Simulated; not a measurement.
# C5H2AlClF6O3: single points with varied inputs

How do the results and run time of C5H2AlClF6O3 respond when the settings are drawn wide?

Method: the settings change from run to run; program: unnamed code, Gaussian basis.

### Step 1. The geometry

The geometry comes from an earlier relaxation with PBE0-D4 in a triple-zeta def2 set; it is a stationary point, not always the lowest conformer.

SMILES `[OH][Al-]1([Cl])[O]C(C(F)(F)F)=CC(C(F)(F)F)=[O+]1`, 18 atoms, charge 0, spin multiplicity 1.

Atoms are counted from 1 here; the program's logs count them from 0.

Bond lengths: O1–Al2 1.681 Å, O1–H17 0.953 Å, Al2–Cl3 2.091 Å, Al2–O4 1.834 Å, Al2–O16 1.834 Å, O4–C5 1.260 Å, C5–C6 1.535 Å, C5–C10 1.388 Å, C6–F7 1.326 Å, C6–F8 1.331 Å, C6–F9 1.330 Å, C10–C11 1.388 Å, C10–H18 1.077 Å, C11–C12 1.535 Å, C11–O16 1.260 Å, C12–F13 1.326 Å, C12–F14 1.330 Å, C12–F15 1.331 Å. Angles: Al2–O1–H17 127.3°, O1–Al2–Cl3 118.5°, O1–Al2–O4 112.9°, O1–Al2–O16 113.0°, Cl3–Al2–O4 108.0°, Cl3–Al2–O16 108.0°, O4–Al2–O16 93.5°, Al2–O4–C5 126.6°, O4–C5–C6 113.7°, O4–C5–C10 126.4°, C6–C5–C10 119.9°, C5–C6–F7 110.0°, C5–C6–F8 111.8°, C5–C6–F9 109.5°, F7–C6–F8 108.5°, F7–C6–F9 108.7°, F8–C6–F9 108.4°, C5–C10–C11 119.6° and more.

Coordinates:

```
O     0.1621   -0.3893    3.4594
Al   -0.6207    0.2456    2.1144
Cl   -2.3493    1.3837    2.4098
O     0.5009    1.1938    1.0153
C     0.6649    1.0196   -0.2217
C     1.5975    2.0512   -0.8711
F     1.1350    3.2760   -0.6593
F     1.7055    1.8618   -2.1836
F     2.8097    1.9535   -0.3327
C     0.1132    0.0036   -0.9904
C    -0.6709   -0.9676   -0.3825
C    -1.2187   -2.1383   -1.2101
F    -2.5397   -2.1887   -1.1034
F    -0.7097   -3.2795   -0.7548
F    -0.9033   -2.0231   -2.4976
O    -0.9860   -1.0185    0.8363
H     0.9520   -0.9227    3.4699
H     0.3200   -0.0499   -2.0463
```

### Step 2. SVWN5/def2-TZVPP

Input file in.yaml:

```yaml
crystal:
  periodic: [false, false, false]
  atoms:
    - {symbol: O, position_ang: [0.162118, -0.389336, 3.459370]}
    - {symbol: Al, position_ang: [-0.620733, 0.245644, 2.114353]}
    - {symbol: Cl, position_ang: [-2.349272, 1.383671, 2.409842]}
    - {symbol: O, position_ang: [0.500925, 1.193785, 1.015279]}
    - {symbol: C, position_ang: [0.664893, 1.019587, -0.221665]}
    - {symbol: C, position_ang: [1.597491, 2.051193, -0.871079]}
    - {symbol: F, position_ang: [1.134957, 3.276000, -0.659308]}
    - {symbol: F, position_ang: [1.705547, 1.861770, -2.183615]}
    - {symbol: F, position_ang: [2.809666, 1.953488, -0.332674]}
    - {symbol: C, position_ang: [0.113235, 0.003556, -0.990390]}
    - {symbol: C, position_ang: [-0.670878, -0.967614, -0.382493]}
    - {symbol: C, position_ang: [-1.218721, -2.138332, -1.210118]}
    - {symbol: F, position_ang: [-2.539732, -2.188717, -1.103378]}
    - {symbol: F, position_ang: [-0.709700, -3.279521, -0.754789]}
    - {symbol: F, position_ang: [-0.903297, -2.023050, -2.497566]}
    - {symbol: O, position_ang: [-0.986011, -1.018505, 0.836275]}
    - {symbol: H, position_ang: [0.951958, -0.922675, 3.469943]}
    - {symbol: H, position_ang: [0.319954, -0.049945, -2.046285]}
basis:
  gaussian: {orbitals: def2-TZVPP}
hamiltonian: {xc: {name: SVWN5}}
```

Started as:

```sh
$ dft run in.yaml --threads 10 --pin off --events-out ev --progress --plain --max-ram 110592MiB --backend cuda --devices 0, --max-vram 75GiB
```

The program printed:

```text
Functional definition: SVWN5
  name "SVWN5"
  cite "Dirac, Proc. Camb. Phil. Soc. 26, 376 (1930) doi:10.1017/S0305004100016108"
  cite "Slater, Phys. Rev. 81, 385 (1951) doi:10.1103/PhysRev.81.385"
  cite "Vosko, Wilk & Nusair, Can. J. Phys. 58, 1200 (1980) doi:10.1139/p80-159"
  exchange = slater_x
  correlation = vwn5_c
2970 factors; their error is unknown
mean field evaluation 1: about -46519.4661 eV, gradient 1.1e2 eV
mean field evaluation 2: about -46427.3841 eV, gradient 2.1e2 eV
mean field evaluation 4: about -46537.9593 eV, gradient 1.2e1 eV
mean field evaluation 8: about -46538.3362 eV, gradient 5.4e-1 eV
mean field evaluation 16: about -46538.2845 eV, gradient 1.6e-2 eV
mean field -46538.28446801 eV, -1710.2504094171 hartree, gradient 3.7e-5 eV, S^2 0.000000; 0 other end points of the search recorded, 0 dependent functions left out
reference -46538.28451398 eV, -1710.2504111066 hartree; 70, 70 occupied and 476, 476 virtual orbitals, 2970 factors
Total energy: -46538.28451398 eV, -1710.2504111066 hartree
```

Wall time 2.2 s (1 × H100 with 10 threads of AMD EPYC 7R13, shared host).

### Step 3. CAM-B3LYP/def2-mTZVP

Options: charge +1, multiplicity 2, a grid of angular degree 23.

in.yaml: that of step 2 with these lines changed.

```diff
@@ -22,3 +22,6 @@
 basis:
-  gaussian: {orbitals: def2-TZVPP}
-hamiltonian: {xc: {name: SVWN5}}
+  gaussian: {orbitals: def2-mTZVP, final_grid: {core_spheres: 8, valence_spheres: 7, degree: 23}}
+total_charge: 1
+magnetization: {spin_polarized: true, initial_magnetization: 1}
+hamiltonian: {xc: {name: CAM-B3LYP}}
+output: {forces: true}
```

Same command.

The program printed:

```text
Functional definition: CAM-B3LYP
  name "CAM-B3LYP"
  cite "Yanai, Tew & Handy, Chem. Phys. Lett. 393, 51 (2004) doi:10.1016/j.cplett.2004.06.011"
  cite "Iikura, Tsuneda, Yanai & Hirao, J. Chem. Phys. 115, 3540 (2001) doi:10.1063/1.1383587"
  cite "Becke, Phys. Rev. A 38, 3098 (1988) doi:10.1103/PhysRevA.38.3098"
  cite "Lee, Yang & Parr, Phys. Rev. B 37, 785 (1988) doi:10.1103/PhysRevB.37.785"
  cite "Vosko, Wilk & Nusair, Can. J. Phys. 58, 1200 (1980) doi:10.1139/p80-159"
  parameter alpha = 0.19
  parameter beta = 0.46
  parameter omega = 0.33/bohr
  parameter ac = 0.81
  # Exact exchange under (alpha + beta erf(omega r))/r, Becke's under what is left of 1/r.
  exchange = (1 - alpha - beta)*b88_x + beta*b88_x_sr(omega) + alpha*exact_x + beta*exact_x_lr(omega)
  correlation = (1 - ac)*vwn5_c + ac*lyp_c
2799 factors; their error is unknown
689 factors; integrals over basis functions are off by at most 1.1e-5 eV
mean field evaluation 1: about -46757.7230 eV, gradient 8.1e1 eV
mean field evaluation 2: about -46731.4555 eV, gradient 1.2e2 eV
mean field evaluation 4: about -46777.4947 eV, gradient 6.7e0 eV
mean field evaluation 8: about -46777.9955 eV, gradient 1.6e0 eV
mean field evaluation 16: about -46778.1799 eV, gradient 4.7e-2 eV
mean field evaluation 32: about -46778.1800 eV, gradient 2.5e-4 eV
mean field -46778.17998041 eV, -1719.0664068908 hartree, gradient 1.6e-5 eV, S^2 0.775221; 6 other end points of the search recorded, 0 dependent functions left out
the calculation of the forces begins
reference -46778.18014291 eV, -1719.0664128627 hartree; 70, 69 occupied and 261, 262 virtual orbitals, 2799 factors
Total energy: -46778.18014291 eV, -1719.0664128627 hartree
Atom 0 at     0.162118    -0.389336     3.459370 Å, force    -0.448535     0.368497    -0.817106 eV/Å
Atom 1 at    -0.620733     0.245644     2.114353 Å, force    -0.016852    -0.125164     1.689079 eV/Å
Atom 2 at    -2.349272     1.383671     2.409842 Å, force     0.089308    -0.040871    -0.235264 eV/Å
Atom 3 at     0.500925     1.193785     1.015279 Å, force    -0.277133    -0.260471    -0.961007 eV/Å
Atom 4 at     0.664893     1.019587    -0.221665 Å, force     0.985288     1.543503     0.982396 eV/Å
Atom 5 at     1.597491     2.051193    -0.871079 Å, force     0.806805     0.903759    -0.361527 eV/Å
Atom 6 at     1.134957     3.276000    -0.659308 Å, force    -0.239774    -0.190890     0.133834 eV/Å
Atom 7 at     1.705547     1.861770    -2.183615 Å, force    -0.232259    -0.291453    -0.001179 eV/Å
Atom 8 at     2.809666     1.953488    -0.332674 Å, force    -0.192525    -0.249088     0.135825 eV/Å
Atom 9 at     0.113235     0.003556    -0.990390 Å, force     0.083058    -0.018488    -0.452342 eV/Å
Atom 10 at    -0.670878    -0.967614    -0.382493 Å, force    -1.120442    -1.591841     0.730286 eV/Å
Atom 11 at    -1.218721    -2.138332    -1.210118 Å, force    -0.500030    -1.039021    -0.519013 eV/Å
Atom 12 at    -2.539732    -2.188717    -1.103378 Å, force     0.074390     0.276900     0.171663 eV/Å
Atom 13 at    -0.709700    -3.279521    -0.754789 Å, force     0.146183     0.255487     0.176544 eV/Å
Atom 14 at    -0.903297    -2.023050    -2.497566 Å, force     0.180907     0.322178     0.048620 eV/Å
Atom 15 at    -0.986011    -1.018505     0.836275 Å, force     0.206346     0.458729    -0.904160 eV/Å
Atom 16 at     0.951958    -0.922675     3.469943 Å, force     0.442540    -0.325285     0.332349 eV/Å
Atom 17 at     0.319954    -0.049945    -2.046285 Å, force     0.012723     0.003520    -0.149001 eV/Å
Dipole moment:     0.312848    -0.191277    -0.241403 e Å
```

Run time: 6.5 s. Hardware: 1 × H100 with 10 threads of AMD EPYC 7R13, shared host.

Largest force 2.079 eV/Å, ⟨S²⟩ 0.775.

### Step 4. LC-wPBE/aug-pcseg-2

Options: the search for lower states set to off.

in.yaml: that of step 3 with these lines changed.

```diff
@@ -22,6 +22,4 @@
 basis:
-  gaussian: {orbitals: def2-mTZVP, final_grid: {core_spheres: 8, valence_spheres: 7, degree: 23}}
-total_charge: 1
-magnetization: {spin_polarized: true, initial_magnetization: 1}
-hamiltonian: {xc: {name: CAM-B3LYP}}
-output: {forces: true}
+  gaussian: {orbitals: aug-pcseg-2}
+hamiltonian: {xc: {name: LC-wPBE}}
+scf: {lower_state_search: off}
```

The command is unchanged.

The program printed:

```text
Functional definition: LC-wPBE
  name "LC-wPBE"
  cite "Vydrov & Scuseria, J. Chem. Phys. 125, 234109 (2006) doi:10.1063/1.2409292"
  cite "Heyd & Scuseria, J. Chem. Phys. 120, 7274 (2004) doi:10.1063/1.1668634"
  cite "Ernzerhof & Perdew, J. Chem. Phys. 109, 3313 (1998) doi:10.1063/1.476928"
  cite "Perdew, Burke & Ernzerhof, Phys. Rev. Lett. 77, 3865 (1996) doi:10.1103/PhysRevLett.77.3865"
  parent pbe
  parameter omega = 0.4/bohr
  exchange = pbe_x_sr(omega) + exact_x_lr(omega)
  correlation = pbe_c
these checks for a lower state are left out or cut short: stability, starts, cluster_reference, orbital_swaps, neighbouring_geometries, increment
3524 factors; their error is unknown
1637 factors; integrals over basis functions are off by at most 3.5e-5 eV
mean field evaluation 1: about -46761.6286 eV, gradient 9.9e1 eV
mean field evaluation 2: about -46759.8358 eV, gradient 1.1e2 eV
mean field evaluation 4: about -46776.7702 eV, gradient 4.7e0 eV
mean field evaluation 8: about -46776.8152 eV, gradient 9.9e-2 eV
mean field evaluation 16: about -46776.6582 eV, gradient 4.4e-4 eV
mean field -46776.65816427 eV, -1719.0104811794 hartree, gradient 4.9e-6 eV, S^2 0.000000; 0 other end points of the search recorded, 1 dependent functions left out
reference -46776.65816429 eV, -1719.0104811800 hartree; 70, 70 occupied and 719, 719 virtual orbitals, 3524 factors
Total energy: -46776.65816429 eV, -1719.0104811800 hartree
Checks for a lower state left out: stability, starts, cluster_reference, orbital_swaps, neighbouring_geometries, increment
```

It took 4.1 s on 1 × H100 with 10 threads of AMD EPYC 7R13, shared host.

### Step 5. B2GP-PLYP/aug-cc-pVDZ

Set apart from the defaults: coordinates scaled by 0.92, the search for lower states set to full.

Input file in.yaml:

```yaml
crystal:
  periodic: [false, false, false]
  atoms:
    - {symbol: O, position_ang: [0.149149, -0.358189, 3.182620]}
    - {symbol: Al, position_ang: [-0.571074, 0.225993, 1.945205]}
    - {symbol: Cl, position_ang: [-2.161330, 1.272978, 2.217054]}
    - {symbol: O, position_ang: [0.460851, 1.098282, 0.934056]}
    - {symbol: C, position_ang: [0.611701, 0.938020, -0.203931]}
    - {symbol: C, position_ang: [1.469692, 1.887097, -0.801393]}
    - {symbol: F, position_ang: [1.044161, 3.013920, -0.606564]}
    - {symbol: F, position_ang: [1.569103, 1.712828, -2.008926]}
    - {symbol: F, position_ang: [2.584893, 1.797209, -0.306060]}
    - {symbol: C, position_ang: [0.104176, 0.003271, -0.911159]}
    - {symbol: C, position_ang: [-0.617208, -0.890205, -0.351894]}
    - {symbol: C, position_ang: [-1.121223, -1.967265, -1.113309]}
    - {symbol: F, position_ang: [-2.336553, -2.013620, -1.015108]}
    - {symbol: F, position_ang: [-0.652924, -3.017159, -0.694406]}
    - {symbol: F, position_ang: [-0.831034, -1.861206, -2.297760]}
    - {symbol: O, position_ang: [-0.907130, -0.937025, 0.769373]}
    - {symbol: H, position_ang: [0.875801, -0.848861, 3.192348]}
    - {symbol: H, position_ang: [0.294358, -0.045949, -1.882582]}
basis:
  gaussian: {orbitals: aug-cc-pVDZ}
hamiltonian: {xc: {name: B2GP-PLYP}}
scf: {lower_state_search: full}
output: {forces: true}
```

Launched as before.

The program printed:

```text
Functional definition: B2GP-PLYP
  name "B2GP-PLYP"
  cite "Karton, Tarnopolsky, Lamère, Schatz & Martin, J. Phys. Chem. A 112, 12868 (2008) doi:10.1021/jp801805p"
  cite "Becke, Phys. Rev. A 38, 3098 (1988) doi:10.1103/PhysRevA.38.3098"
  cite "Lee, Yang & Parr, Phys. Rev. B 37, 785 (1988) doi:10.1103/PhysRevB.37.785"
  parameter a = 0.65
  parameter c = 0.36
  exchange = (1 - a)*b88_x + a*exact_x
  correlation = (1 - c)*lyp_c + c*(mp2_os + mp2_ss)
3805 factors; integrals over basis functions are off by at most 6.3e-4 eV
mean field evaluation 1: about -46704.9772 eV, gradient 8.3e1 eV
mean field evaluation 2: about -46705.1811 eV, gradient 8.3e1 eV
mean field evaluation 4: about -46716.6572 eV, gradient 7.9e0 eV
mean field evaluation 8: about -46716.7880 eV, gradient 5.4e-1 eV
mean field evaluation 16: about -46716.7885 eV, gradient 3.2e-4 eV
mean field -46716.78854035 eV, -1716.8103130812 hartree, gradient 6.8e-6 eV, S^2 0.000000; 0 other end points of the search recorded, 0 dependent functions left out
24 core orbitals not correlated: weight in the atoms' cores, before any rotation towards them, 1.000 or more for the frozen orbitals, at most 0.000 for the correlated occupied ones
reference -46716.78874115 eV, -1716.8103204606 hartree; 46, 46 occupied and 324, 324 virtual orbitals, 3805 factors
second order -79.86175909 eV of doubles, -0.00000000 eV of singles
the calculation of the forces begins
Total energy: -46745.53897442 eV, -1717.8668720458 hartree
Atom 0 at     0.149149    -0.358189     3.182620 Å, force    -1.000742     0.259540     5.205962 eV/Å
Atom 1 at    -0.571074     0.225993     1.945205 Å, force    -1.114491     0.810935    -0.759686 eV/Å
Atom 2 at    -2.161330     1.272978     2.217054 Å, force    -4.401700     2.894430     0.797166 eV/Å
Atom 3 at     0.460851     1.098282     0.934056 Å, force     0.606568     3.159069     8.848055 eV/Å
Atom 4 at     0.611701     0.938020    -0.203931 Å, force     1.836109     1.332786    -4.152714 eV/Å
Atom 5 at     1.469692     1.887097    -0.801393 Å, force    -1.719809    -2.083256     0.641224 eV/Å
Atom 6 at     1.044161     3.013920    -0.606564 Å, force    -3.435080     8.457487     1.612893 eV/Å
Atom 7 at     1.569103     1.712828    -2.008926 Å, force     0.708279    -1.318171    -8.979207 eV/Å
Atom 8 at     2.584893     1.797209    -0.306060 Å, force     8.272711    -0.864863     3.878503 eV/Å
Atom 9 at     0.104176     0.003271    -0.911159 Å, force     0.536432    -0.045398    -3.888481 eV/Å
Atom 10 at    -0.617208    -0.890205    -0.351894 Å, force    -0.218374    -1.728356    -4.398981 eV/Å
Atom 11 at    -1.121223    -1.967265    -1.113309 Å, force     1.219160     2.287331     0.995077 eV/Å
Atom 12 at    -2.336553    -2.013620    -1.015108 Å, force    -9.224765    -0.142447     0.904251 eV/Å
Atom 13 at    -0.652924    -3.017159    -0.694406 Å, force     3.641390    -7.737097     3.331685 eV/Å
Atom 14 at    -0.831034    -1.861206    -2.297760 Å, force     2.167066     0.825192    -8.802922 eV/Å
Atom 15 at    -0.907130    -0.937025     0.769373 Å, force    -3.341486    -2.714477     8.372000 eV/Å
Atom 16 at     0.875801    -0.848861     3.192348 Å, force     4.664815    -3.189752     0.564446 eV/Å
Atom 17 at     0.294358    -0.045949    -1.882582 Å, force     0.803917    -0.202955    -4.169272 eV/Å
Dipole moment:     0.496661    -0.282647    -0.637587 e Å
```

Wall time 7 s (1 × H100 with 10 threads of AMD EPYC 7R13, shared host); peak host memory 4.1 GiB.

Largest force 9.415 eV/Å, dipole 4.11 D.

### Step 6. B97/6-31G*

Set apart from the defaults: charge +1, multiplicity 2, high accuracy.

Input file in.yaml:

```yaml
crystal:
  periodic: [false, false, false]
  atoms:
    - {symbol: O, position_ang: [0.162118, -0.389336, 3.459370]}
    - {symbol: Al, position_ang: [-0.620733, 0.245644, 2.114353]}
    - {symbol: Cl, position_ang: [-2.349272, 1.383671, 2.409842]}
    - {symbol: O, position_ang: [0.500925, 1.193785, 1.015279]}
    - {symbol: C, position_ang: [0.664893, 1.019587, -0.221665]}
    - {symbol: C, position_ang: [1.597491, 2.051193, -0.871079]}
    - {symbol: F, position_ang: [1.134957, 3.276000, -0.659308]}
    - {symbol: F, position_ang: [1.705547, 1.861770, -2.183615]}
    - {symbol: F, position_ang: [2.809666, 1.953488, -0.332674]}
    - {symbol: C, position_ang: [0.113235, 0.003556, -0.990390]}
    - {symbol: C, position_ang: [-0.670878, -0.967614, -0.382493]}
    - {symbol: C, position_ang: [-1.218721, -2.138332, -1.210118]}
    - {symbol: F, position_ang: [-2.539732, -2.188717, -1.103378]}
    - {symbol: F, position_ang: [-0.709700, -3.279521, -0.754789]}
    - {symbol: F, position_ang: [-0.903297, -2.023050, -2.497566]}
    - {symbol: O, position_ang: [-0.986011, -1.018505, 0.836275]}
    - {symbol: H, position_ang: [0.951958, -0.922675, 3.469943]}
    - {symbol: H, position_ang: [0.319954, -0.049945, -2.046285]}
basis:
  gaussian: {orbitals: "6-31G*"}
total_charge: 1
magnetization: {spin_polarized: true, initial_magnetization: 1}
hamiltonian: {xc: {name: B97}}
accuracy: high
output: {forces: true}
```

Started as:

```sh
$ dft run in.yaml --threads 10 --pin off --events-out ev --progress --plain --max-ram 110592MiB --backend cpu
```

The program printed:

```text
Functional definition: B97
  name "B97"
  cite "Becke, J. Chem. Phys. 107, 8554 (1997) doi:10.1063/1.475007"
  parameter cx = 0.1943
  parameter cx0 = 0.8094
  parameter cx1 = 0.5073
  parameter cx2 = 0.7481
  parameter css0 = 0.1737
  parameter css1 = 2.3487
  parameter css2 = -2.4868
  parameter cos0 = 0.9454
  parameter cos1 = 0.7471
  parameter cos2 = -4.5961
  exchange = spin_sum(e_x_unif_s*poly(b97_u_x, cx0, cx1, cx2)) + cx*exact_x
  correlation = spin_sum(e_c_pw_same_spin*poly(b97_u_same, css0, css1, css2))
      + integral(e_c_pw_opposite_spin*poly(b97_u_opposite, cos0, cos1, cos2))
5647 factors; integrals over basis functions are off by at most 5.4e-8 eV
mean field evaluation 1: about -46742.2055 eV, gradient 7.4e1 eV
mean field evaluation 2: about -46695.6217 eV, gradient 1.3e2 eV
mean field evaluation 4: about -46758.4144 eV, gradient 1.8e1 eV
mean field evaluation 8: about -46761.4428 eV, gradient 1.5e0 eV
mean field evaluation 16: about -46761.6698 eV, gradient 7.2e-3 eV
mean field evaluation 32: about -46761.6698 eV, gradient 1.3e-4 eV
mean field evaluation 64: about -46760.8458 eV, gradient 6.4e0 eV
mean field evaluation 96: about -46761.5767 eV, gradient 7.1e-1 eV
mean field -46761.66978414 eV, -1718.4596683689 hartree, gradient 1.4e-8 eV, S^2 0.760715; 10 other end points of the search recorded, 0 dependent functions left out
the calculation of the forces begins
reference -46761.66978687 eV, -1718.4596684693 hartree; 70, 69 occupied and 182, 183 virtual orbitals, 5647 factors
Total energy: -46761.66978687 eV, -1718.4596684693 hartree
Atom 0 at     0.162118    -0.389336     3.459370 Å, force    -0.148816     0.133556    -0.119991 eV/Å
Atom 1 at    -0.620733     0.245644     2.114353 Å, force    -0.168372     0.046861     0.757688 eV/Å
Atom 2 at    -2.349272     1.383671     2.409842 Å, force    -0.319846     0.216211    -0.000659 eV/Å
Atom 3 at     0.500925     1.193785     1.015279 Å, force    -0.257557     0.068641     0.189081 eV/Å
Atom 4 at     0.664893     1.019587    -0.221665 Å, force     1.088068     1.394459     0.124031 eV/Å
Atom 5 at     1.597491     2.051193    -0.871079 Å, force     0.822888     0.855527    -0.425099 eV/Å
Atom 6 at     1.134957     3.276000    -0.659308 Å, force    -0.402777     0.124491     0.224371 eV/Å
Atom 7 at     1.705547     1.861770    -2.183615 Å, force    -0.220227    -0.355639    -0.347492 eV/Å
Atom 8 at     2.809666     1.953488    -0.332674 Å, force     0.108049    -0.301928     0.315622 eV/Å
Atom 9 at     0.113235     0.003556    -0.990390 Å, force     0.109802    -0.007049    -0.656335 eV/Å
Atom 10 at    -0.670878    -0.967614    -0.382493 Å, force    -0.892925    -1.543133    -0.090575 eV/Å
Atom 11 at    -1.218721    -2.138332    -1.210118 Å, force    -0.447002    -1.029411    -0.578627 eV/Å
Atom 12 at    -2.539732    -2.188717    -1.103378 Å, force    -0.284587     0.300556     0.238013 eV/Å
Atom 13 at    -0.709700    -3.279521    -0.754789 Å, force     0.295742    -0.021431     0.338532 eV/Å
Atom 14 at    -0.903297    -2.023050    -2.497566 Å, force     0.271188     0.372984    -0.288283 eV/Å
Atom 15 at    -0.986011    -1.018505     0.836275 Å, force    -0.165659     0.183409     0.172262 eV/Å
Atom 16 at     0.951958    -0.922675     3.469943 Å, force     0.574644    -0.436098     0.430859 eV/Å
Atom 17 at     0.319954    -0.049945    -2.046285 Å, force     0.037388    -0.002005    -0.283400 eV/Å
Dipole moment:     0.286590    -0.195765     0.015452 e Å
```

It took 2.3 min on 10 threads of AMD EPYC 7R13, shared host; peak memory 4.8 GiB.

Largest force 1.785 eV/Å, ⟨S²⟩ 0.761.

[end of part 1 of 2]
